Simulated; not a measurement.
# Y2Ni7 (R-3m): from the first guess to the electronic structure, part 4 of 4

Aim: bring Y2Ni7 (R-3m) to zero pressure, then compute its bands, density of states and charges.

DFT r²SCAN, scalar-relativistic, plane waves, PAW (the target; the first runs use scalar-relativistic PBE). Earlier steps stand in the parts before.

## Step 7: The electronic structure

The input, input.yaml:

```yaml
crystal:
  lattice:
    - [2.4482726847, 1.4135108936, 11.9732023597]
    - [-2.4482726847, 1.4135108936, 11.9732023597]
    - [0.0, -2.8270217871, 11.9732023597]
  atoms:
    - { symbol: "Y", position: [0.0504371393, 0.0504371393, 0.0504371393] }
    - { symbol: "Y", position: [0.8530685472, 0.8530685472, 0.8530685472] }
    - { symbol: "Y", position: [0.9495628607, 0.9495628607, 0.9495628607] }
    - { symbol: "Y", position: [0.1469314528, 0.1469314528, 0.1469314528] }
    - { symbol: Ni, position: [0.2783335168, 0.2783335168, 0.2783335168], spin: 0.37 }
    - { symbol: Ni, position: [0.6119263055, 0.6119263055, 0.6119263055], spin: 0.37 }
    - { symbol: Ni, position: [0.6094470086, 0.108672262, 0.6094470086], spin: 0.31 }
    - { symbol: Ni, position: [0.3880736945, 0.3880736945, 0.3880736945], spin: 0.37 }
    - { symbol: Ni, position: [0.5, 0.5, 0.0], spin: 0.53 }
    - { symbol: Ni, position: [0.891327738, 0.3905529914, 0.3905529914], spin: 0.31 }
    - { symbol: Ni, position: [0.5, 0.5, 0.5], spin: 0.2 }
    - { symbol: Ni, position: [0.108672262, 0.6094470086, 0.6094470086], spin: 0.31 }
    - { symbol: Ni, position: [0.7216664832, 0.7216664832, 0.7216664832], spin: 0.37 }
    - { symbol: Ni, position: [0.3905529914, 0.891327738, 0.3905529914], spin: 0.31 }
    - { symbol: Ni, position: [0.6094470086, 0.6094470086, 0.108672262], spin: 0.31 }
    - { symbol: Ni, position: [0.5, 0.0, 0.5], spin: 0.53 }
    - { symbol: Ni, position: [0.0, 0.5, 0.5], spin: 0.53 }
    - { symbol: Ni, position: [0.3905529914, 0.3905529914, 0.891327738], spin: 0.31 }
basis:
  ecutwfc: 500
  ecutrho_ratio: 4
kpoints:
  mp_grid: { grid: [8, 8, 8] }
  band_path:
    path:
      - [[0.0, 0.0, 0.0], [0.5, 0.5, 0.5], [0.82404182, 0.17595818, 0.5]]
      - [[0.5, -0.17595818, 0.17595818], [0.5, 0.0, 0.0], [0.0, 0.0, 0.0], [0.33797909, -0.33797909, 0.0]]
      - [[0.66202091, 0.0, 0.33797909], [0.5, 0.0, 0.5], [0.0, 0.0, 0.0]]
    npoints: 10
hamiltonian:
  xc: r2scan
scf:
  occupations: { method: gaussian, width: 0.05 }
  n_extra_bands: 90
output:
  forces: true
  stress: true
  eigenvalues: true
  populations: true
  dos: { projected: true, de: 0.02, nscf_kmesh: { grid: [12, 12, 12] } }
  bader: false
magnetization:
  spin_polarized: true
checkpoint:
  read: start.run
  write: ck
  compress: false
  write_wavefunctions: false
  write_every: 100000
```

The run starts from a saved state of the same cell, the folder start.run.

Launch:

```
dft run input.yaml --threads 8 --pin off --max-ram 22528MiB --backend cpu --events-out ev --progress --plain --runs-dir out
```

The log of the run:

```text
Warning: RAYON_NUM_THREADS=8 ignored (pool sized by the plan → 8); use --threads N
basis.fft_grid_basis auto: the FFT boxes are laid along the combinations [[1, 0, -1], [0, 1, -1], [0, 0, 1]] of the cell's own vectors, 4.897, 4.897 and 12.302 Å long. The dense box has 36×36×90 points. Along the cell's own vectors, as sized, it would have 90×90×90, 6.25 times as many. Of the 12 symmetry operations that the crystal satisfies within crystal.symmetry.tolerance (time reversal apart; of a slab, those that keep its plane) the dense box along the cell's own vectors carries 12, and the one as laid loses 8 of those. basis.fft_grid_basis: typed keeps the cell's own vectors: state it where this run's energies or levels are differenced outside the engine with another run's, or held beside a run that keeps those vectors.
scf.n_extra_bands = 90 over 148 filled bands (N_el = 296.0): the run solves 238 bands
Engine: dft, aarch64-unknown-linux-gnu
Pseudopotentials: kind: paw
Pseudopotential: Y, paw, valence charge 11, recommended cutoff 500 eV (meta_gga), Y.paw
Pseudopotential: Ni, paw, valence charge 18, recommended cutoff 500 eV (meta_gga), Ni.paw
Functional definition: r2SCAN
  parameter k0 = 0.174
  parameter k1 = 0.065
  parameter a1 = 4.9479
  exchange = r2scan_x(k0 = k0, k1 = k1, a1 = a1)
  correlation = r2scan_c
Crystal: 18 atoms, lattice volume = 248.611 Å³
Basis set: ecut = 500 eV, 6259 PW (Γ), FFT grids on a1−a3, a2−a3, a3, exchange–correlation on 144×144×360 points (64 copies of the dense FFT grid, shifted against one another)
Bands: 238, of which v1, the nominal top of the filled ones, is band 148 counted from 1 (147 counted from 0)
Symmetry: 12 space group operations
Space group: R-3m (ITA 166), of the structure as read, at distance tolerance 6.3e-5 Å
Magnetic group: BNS 166.97 (UNI 1327), of the structure as read, at distance tolerance 6.3e-5 Å
k-points: 65 of 512
Non-local potential: Y, projectors of the file, l = 0: 3, l = 1: 2, l = 2: 2, l = 3: 1
Non-local potential: Ni, projectors of the file, l = 0: 3, l = 1: 2, l = 2: 3, l = 3: 1
PAW form: soft (Blöchl's): semilocal exchange-correlation on the pseudo side does not see the compensation charge
PAW frozen core: Y, regenerated for the run's functional (the file was generated under x = pbe(κ = 0.804, μ = 0.2195149727645171), c = pbe(β = 0.06672455060314922))
PAW frozen core: Ni, regenerated for the run's functional (the file was generated under x = pbe(κ = 0.804, μ = 0.2195149727645171), c = pbe(β = 0.06672455060314922))
PAW one-centre angular grid: Y, 590 points (default); XC on 160 Gauss nodes
PAW one-centre angular grid: Ni, 590 points (default); XC on 160 Gauss nodes
Initial density: read from a saved state, or passed on in memory by an earlier SCF of this step, an earlier step, the calling program or the single point that the run made first
Stability of the state it starts from, as read at its close in the collinear treatment: not read, because the mixer in use, unlike msr1, does not test its closes by its own steps (another_mixer); its run was given moments
Starting moments: Σ|m| = 5.13 μB on 14 of 18 sites; this step starts from the density that it was given
Initial wavefunctions: pseudopotential atomic-orbital guess
Functional: x = r2scan, c = r2scan; τ floored in thin density (d = 2e-4 eV/Å³)
iter 1 solved again at ethr=7.01e-9 eV; its pass at ethr=3.10e-3 eV (dr2=2.08e-5 eV) is discarded
SCF iter   1: F=—  HF=-97279.077862 eV  |F-HF|=—  |Δ(HF+E_count)|=         —  Δρ=2.43e-7 (↑1.45e-7 ↓2.43e-7)  dr2=2.69e-10  dr2_τ=1.09e-12  dr2_m=6.28e-12  M=3.613 μB ∫|m|=5.853 μB  β_m=1.20  ethr=7.01e-9  ⟨swp⟩=9.7  Hψ=271506  notcnv=0  defer=36
eigensolver tolerance schedule: the retry pair's looser diagonalisation over-reported the residual by 77298.32 of it (diagonalisation noise at 0.21 of the residual, at the tolerance the schedule requests for it); recorded, not acted on — ethr = c·dr2/N_el stays at c = 1.0e-1
preconditioner: auto → Kerker (q_TF=auto, 2.809 Å⁻¹)  [metal: Δε(μ)=0.004 eV  Ē_g=16.241 eV  σ=0.050 eV  W_gap=0.05  n_scr=94 (ndim 8)  ℏωp=31.2 eV  f_vac=0.000  D(μ)=14.14/eV (n_scr^D=150)]
spin=Collinear: Kerker preconditioning applied to the charge; magnetization (m = ρ↑ − ρ↓) channel mixes plain (no charge-response kernel on spin).
SCF iter   2: F=-97279.077861 eV  HF=-97279.077861 eV  |F-HF|=8.73e-11  |Δ(HF+E_count)|=   6.30e-7  Δρ=1.41e-7 (↑7.84e-8 ↓1.41e-7)  dr2=6.28e-11  dr2_τ=1.48e-12  dr2_m=2.76e-12  M=3.613 μB ∫|m|=5.853 μB  ethr=1.00e-12  ⟨swp⟩=11.2  Hψ=138924  notcnv=0
SCF 1 converged in 2 iterations: F = -97279.077861 eV  dr2 = 6.28e-11
this state was not tested for a lower state beside it, because the mixer in use, unlike msr1, does not test its closes by its own steps (another_mixer; see scf.mixing.algorithm and scf.lower_state_search)
NSCF: frozen V_eff on 73 k-points
NSCF: frozen V_eff on 189 k-points
SCF converged after 2 iterations
Magnetization: 3.6127 μB (149.8063 up, 146.1937 down)
Absolute magnetization: 5.8580 μB (∫|ρ↑−ρ↓|, with the PAW one-centre terms)
Spin contamination: 0.2217 ħ² per cell (⟨S²⟩ above its minimum at these occupations)
Per-site moments (μB) at R_I (Å): [(-0.05639437761893083, 1.167888258849222), (-0.05536359979588359, 1.1544086300552865), (-0.05639437761893088, 1.167888258849222), (-0.05536359979588351, 1.1544086300552865), (0.3371126411852688, 0.9917581207977888), (0.3376965665175266, 0.9959314025302078), (0.27828515735671605, 0.9917581207977882), (0.33769656651752683, 0.9959314025302073), (0.48348015090944596, 0.9989112310412117), (0.2782851573567156, 0.9917581207977888), (0.1798923756686332, 1.0326281541655538), (0.278285157356715, 0.9917581207977882), (0.337112641185269, 0.9917581207977882), (0.2782851573567164, 0.9917581207977888), (0.2782851573567157, 0.9917581207977882), (0.48348015090944657, 0.9989112310412118), (0.4834801509094458, 0.9989112310412118), (0.27828515735671555, 0.991758120797789)]
Free energy (F): -97279.077861 eV
Harris-Foulkes:  -97279.077861 eV  (|F-HF|=8.73e-11)
Internal energy: -97279.060190 eV  (E = F + TS)
E sigma→0 (E₀):  -97279.069026 eV
Entropy (-TS):   -0.017671 eV (-0.982 meV/atom)
Fermi energy:    16.129823 eV
--- Per-component energies (eV) ---
  E_band       = -4976.442191
  E_kinetic    = 5201.333116
  E_local      = -61125.894236  (includes V_loc(G=0)·N_el)
  E_nonlocal   = 9164.272990
  E_hartree    = 26109.471909
  E_xc         = -1783.252349
  E_vxc        = -2540.694308  (∫ρ·V_xc dr)
  E_paw        = -34395.115217  (= ΣΔE_a)
  E_vpaw       = -8067.133277  (= ΣTr[D̂ρ^β])
  E_aug_tail   = 0.003367  (compensation charges beyond the density's cutoff)
  E_vtau       = 172.724345  (kinetic-family band-sum trace: ∫τ·v_τ [+ j·A + Jᵃ·Aᵃ] dr)
  E_ewald      = -40445.062996
  E_core_change = -4.816774  (= ΣΔE_core)
  E_smearing   = -0.017671  (= −TS)
  E_closure    = 0.000000  (closes the sum)
  Σ components = -97279.077861   (vs F -97279.077861, Δ=0.00e0)
--- Forces (eV/Å), atoms counted from 1 ---
  atom   1  Y     -0.00000000    -0.00000000    -0.00089218
  atom   2  Y      0.00000000    -0.00000000    -0.00648005
  atom   3  Y      0.00000000     0.00000000     0.00089218
  atom   4  Y     -0.00000000     0.00000000     0.00648005
  atom   5  Ni     0.00000000     0.00000000     0.00061515
  atom   6  Ni    -0.00000000    -0.00000000    -0.00051190
  atom   7  Ni    -0.00035697     0.00020610     0.00044551
  atom   8  Ni     0.00000000     0.00000000     0.00051190
  atom   9  Ni    -0.00000000    -0.00000000     0.00000000
  atom  10  Ni    -0.00035697    -0.00020610    -0.00044551
  atom  11  Ni     0.00000000     0.00000000     0.00000000
  atom  12  Ni     0.00035697     0.00020610     0.00044551
  atom  13  Ni    -0.00000000    -0.00000000    -0.00061515
  atom  14  Ni     0.00035697    -0.00020610    -0.00044551
  atom  15  Ni    -0.00000000    -0.00041220     0.00044551
  atom  16  Ni    -0.00000000     0.00000000     0.00000000
  atom  17  Ni    -0.00000000     0.00000000     0.00000000
  atom  18  Ni     0.00000000     0.00041220    -0.00044551
  max |Σ_I F_I| component: 1.57e-18 eV/Å
--- Stress (GPa, compression-positive) ---
       -0.004663      -0.000000      -0.000000
       -0.000000      -0.004663       0.000000
        0.000000       0.000000       0.019068
  P = ⅓ Tr σ = 0.0032 GPa (0.032 kbar)
--- Band table (eV; the first three rows and the last of 130) ---
  k-point 0 ↑: bands = ["-91.0919", "-91.0700", "-91.0700", "-90.8482", "-90.8479", "-90.8252", "-90.8252", "-90.8252", "-90.8252", "-90.7489", "-90.7486", "-90.7293", "-90.7291", "-90.6757", "-50.2235", "-50.0649", "-50.0601", "-50.0601", "-50.0045", "-50.0045", "-49.9633", "-49.9592", "-49.9156", "-49.8760", "-49.8557", "-49.8557", "-49.8508", "-49.8448", "-49.7997", "-49.7945", "-49.7945", "-49.7929", "-49.7929", "-49.7362", "-49.7360", "-49.7360", "-49.7342", "-49.7342", "-49.7242", "-49.6804", "-49.6804", "-49.6804", "-49.6804", "-49.6450", "-49.6450", "-49.6361", "-49.5581", "-49.5581", "-49.5503", "-49.5503", "-49.5442", "-49.5442", "-49.5270", "-49.5270", "-49.5245", "-49.5245", "-27.4627", "-27.4486", "-27.4397", "-27.2931", "-7.0742", "-7.0742", "-7.0684", "-6.9326", "-6.8300", "-6.8300", "-6.8299", "-6.8139", "-6.8139", "-6.6944", "-6.6217", "-6.6217", "7.9136", "9.0578", "9.2693", "11.4296", "11.4716", "11.6465", "11.9428", "12.0820", "12.0820", "12.2233", "12.2549", "12.2549", "12.2859", "12.2859", "12.3666", "12.5727", "12.6498", "12.6498", "12.6867", "12.9638", "12.9638", "13.0176", "13.0176", "13.0264", "13.1404", "13.1404", "13.3135", "13.3135", "13.3155", "13.3155", "13.7480", "13.8339", "13.8339", "13.8339", "13.8339", "13.9536", "13.9732", "13.9732", "14.0769", "14.0769", "14.0783", "14.2394", "14.3130", "14.4842", "14.4842", "14.5670", "14.5670", "14.5830", "14.5896", "14.5896", "14.6640", "14.6640", "14.7415", "14.8181", "14.8181", "14.8597", "14.8792", "14.9027", "14.9027", "14.9714", "14.9714", "15.1108", "15.1108", "15.1352", "15.1352", "15.1563", "15.1563", "15.2231", "15.5550", "15.5550", "15.6235", "15.8152", "15.8152", "15.8621", "15.8621", "16.0202", "16.0202", "16.2461", "16.8052", "16.8052", "16.8993", "16.9225", "17.1074", "17.1157", "17.1157", "17.1830", "17.1830", "17.2882", "17.2882", "17.8215", "17.8215", "18.1877", "18.2399", "18.2399", "20.0247", "21.1479", "21.1707", "21.1707", "22.3325", "22.3325", "22.7800", "22.7800", "22.9293", "23.1898", "23.6660", "23.6660", "23.7516", "24.1443", "24.1443", "24.8012", "24.8012", "25.2909", "25.3089", "25.3089", "25.5335", "25.8436", "25.8436", "25.8505", "26.5075", "26.5075", "26.6273", "26.7834", "26.8274", "26.8274", "28.0211", "28.0211", "28.7051", "28.7051", "28.9145", "28.9145", "29.0265", "29.0546", "30.2046", "30.5402", "30.9103", "30.9103", "31.1546", "31.1547", "32.1341", "32.1341", "32.4438", "32.9170", "32.9762", "32.9762", "33.0552", "33.1164", "35.2218", "35.2218", "35.3117", "35.3262", "35.3262", "36.0173", "36.1401", "36.4974", "36.4974", "37.1853", "37.1853", "37.4937", "37.5952", "37.5952", "37.6752", "37.8962", "38.6012", "38.6012", "39.1686", "39.5334"]
[... 3 lines left out ...]
--- Löwdin populations: 18 sites ---
  site symbol       q [e]    m [muB]
     0      Y     10.9947    -0.1425
     1      Y     11.0661    -0.1390
     2      Y     10.9947    -0.1425
     3      Y     11.0661    -0.1390
     4     Ni     17.7937     0.3314
     5     Ni     17.7875     0.3322
     6     Ni     17.7762     0.2671
     7     Ni     17.7875     0.3322
     8     Ni     17.7807     0.4687
     9     Ni     17.7762     0.2671
    10     Ni     17.7440     0.1798
    11     Ni     17.7762     0.2671
    12     Ni     17.7937     0.3314
    13     Ni     17.7762     0.2671
    14     Ni     17.7762     0.2671
    15     Ni     17.7807     0.4687
    16     Ni     17.7807     0.4687
    17     Ni     17.7762     0.2671
  spilling = 0.010043 (of n_electrons = 296.000000)
```

Wall time 11 min (8 threads of Arm Neoverse V1, shared host); peak memory 12 GiB.

This gives: volume 13.812 Å³/atom, pressure 0.00 GPa, no gap, moments in the atoms' spheres Y -0.06; Ni 0.34, 0.28, 0.48, 0.18 μB.

Band energies at the corners of the path (eV from the Fermi level), the three nearest on each side:

| point | filled | empty |
| --- | --- | --- |
| Γ ↑ | -0.27 -0.11 -0.11 | 0.12 0.68 0.68 |
| T ↑ | -0.34 -0.27 -0.27 | 0.35 0.35 0.57 |
| H2 ↑ | -0.56 -0.46 -0.32 | 0.19 0.20 0.78 |
| H0 ↑ | -0.56 -0.46 -0.32 | 0.19 0.20 0.78 |
| L ↑ | -0.48 -0.32 -0.01 | 0.02 0.27 0.54 |
| S0 ↑ | -0.57 -0.46 -0.32 | 0.08 0.41 0.55 |
| S2 ↑ | -0.57 -0.46 -0.32 | 0.08 0.41 0.55 |
| F ↑ | -0.57 -0.49 -0.45 | 0.00 0.09 0.18 |
| Γ ↓ | -0.48 -0.12 -0.12 | 0.06 0.09 0.09 |
| T ↓ | -0.30 -0.02 -0.02 | 0.38 0.38 0.53 |
| H2 ↓ | -0.23 -0.15 -0.01 | 0.33 0.42 0.54 |
| H0 ↓ | -0.23 -0.15 -0.01 | 0.33 0.42 0.54 |
| L ↓ | -0.36 -0.34 -0.16 | 0.27 0.28 0.34 |
| S0 ↓ | -0.29 -0.26 -0.15 | 0.01 0.33 0.36 |
| S2 ↓ | -0.29 -0.26 -0.15 | 0.01 0.33 0.36 |
| F ↓ | -0.48 -0.46 -0.24 | 0.07 0.12 0.15 |

Bands that cross the Fermi level on the path (counted from 0), with the number of crossings: 147 ↑: 4, 148 ↑: 10, 149 ↑: 8, 150 ↑: 4, 142 ↓: 6, 143 ↓: 4, 144 ↓: 6, 145 ↓: 6, 146 ↓: 10, 147 ↓: 4, 148 ↓: 4.

The density of states, summed over windows 1 eV wide (Fermi level at zero):

| from | to | up | down | Ni 3d | Y 4d | Ni 4s |
| --- | --- | --- | --- | --- | --- | --- |
| -7 | -6 | 1.23 | 1.27 | 0.18 | 0.12 | 1.82 |
| -6 | -5 | 1.79 | 1.74 | 0.48 | 0.54 | 2.20 |
| -5 | -4 | 3.79 | 2.89 | 3.02 | 1.09 | 2.11 |
| -4 | -3 | 15.47 | 10.34 | 19.92 | 1.99 | 2.32 |
| -3 | -2 | 21.04 | 19.66 | 36.08 | 2.06 | 1.15 |
| -2 | -1 | 21.48 | 18.39 | 35.73 | 1.99 | 0.90 |
| -1 | 0 | 12.23 | 18.83 | 28.44 | 1.13 | 0.70 |
| 0 | 1 | 3.96 | 6.94 | 6.58 | 2.08 | 0.80 |
| 1 | 2 | 6.02 | 6.38 | 4.07 | 5.40 | 1.16 |
| 2 | 3 | 4.67 | 4.98 | 1.91 | 5.25 | 0.65 |
| 3 | 4 | 2.48 | 2.56 | 0.71 | 2.94 | 0.29 |
| 4 | 5 | 3.54 | 3.72 | 0.69 | 4.85 | 0.55 |
| 5 | 6 | 4.01 | 3.95 | 0.50 | 4.48 | 0.99 |

The projection uses the shells of the potentials' files: it has no valence p orbitals on Ni, so such weight is missing from the shares.

Spin moments on the atoms, as numbers (put along z; the direction is arbitrary without spin–orbit coupling):

| atom | x (μB) | y (μB) | z (μB) |
| --- | --- | --- | --- |
| Y1 | 0.00 | 0.00 | -0.06 |
| Y2 | 0.00 | 0.00 | -0.06 |
| Y3 | 0.00 | 0.00 | -0.06 |
| Y4 | 0.00 | 0.00 | -0.06 |
| Ni5 | 0.00 | 0.00 | 0.34 |
| Ni6 | 0.00 | 0.00 | 0.34 |
| Ni7 | 0.00 | 0.00 | 0.28 |
| Ni8 | 0.00 | 0.00 | 0.34 |
| Ni9 | 0.00 | 0.00 | 0.48 |
| Ni10 | 0.00 | 0.00 | 0.28 |
| Ni11 | 0.00 | 0.00 | 0.18 |
| Ni12 | 0.00 | 0.00 | 0.28 |
| Ni13 | 0.00 | 0.00 | 0.34 |
| Ni14 | 0.00 | 0.00 | 0.28 |
| Ni15 | 0.00 | 0.00 | 0.28 |
| Ni16 | 0.00 | 0.00 | 0.48 |
| Ni17 | 0.00 | 0.00 | 0.48 |
| Ni18 | 0.00 | 0.00 | 0.28 |

## Step 8: Results

What follows sums up all 4 parts. Changes of volume or cell count from the first structure of part 1.

```
                 quantity                                                                        value
              space group                                                               R-3m (No. 166)
        conventional cell  a = 4.897 Å, b = 4.897 Å, c = 35.920 Å, α = 90.00°, β = 90.00°, γ = 120.00°
                   volume                                                               13.812 Å³/atom
                 pressure                                                                     0.00 GPa
                      gap                                                                 none (metal)
states at the Fermi level                                                           14 per eV per cell
  spin moments in spheres                                        Y -0.06; Ni 0.34, 0.28, 0.48, 0.18 μB
```

Over the 4 runs shown the cell moved from 14.12 to 13.81 Å³/atom, a change of -2.2 %, where the pressure is zero within 0.01 GPa. Only this one magnetic order is considered here. Bands cross the Fermi level, so it is a metal at this level; the largest share of the states at the Fermi level is Ni 3d (77 % of the projected weight). Against the measured lattice constant a of Y2Ni7, 4.9465 Å (powder; “Improvement of reversible H storage capacity by fine tuning of the composition in the pseudo-binary systems A2-xLaxNi7 (A = Gd, Sm, Y, Mg)”, 2021, arxiv:2102.04161), the calculated 4.897 Å is off by -1.0 %. 2 values of this kind are on record (4.9465 to 4.952 Å); this one was drawn at random, those with a stated uncertainty first. The calculation is for 0 K without zero-point motion. Measured lattice constant c of Y2Ni7: 36.26 Å (powder; “Improvement of reversible H storage capacity by fine tuning of the composition in the pseudo-binary systems A2-xLaxNi7 (A = Gd, Sm, Y, Mg)”, 2021, arxiv:2102.04161). This calculation gives 35.920 Å (-0.9 %). 2 values of this kind are on record (36.23 to 36.26 Å); this one was drawn at random, those with a stated uncertainty first.
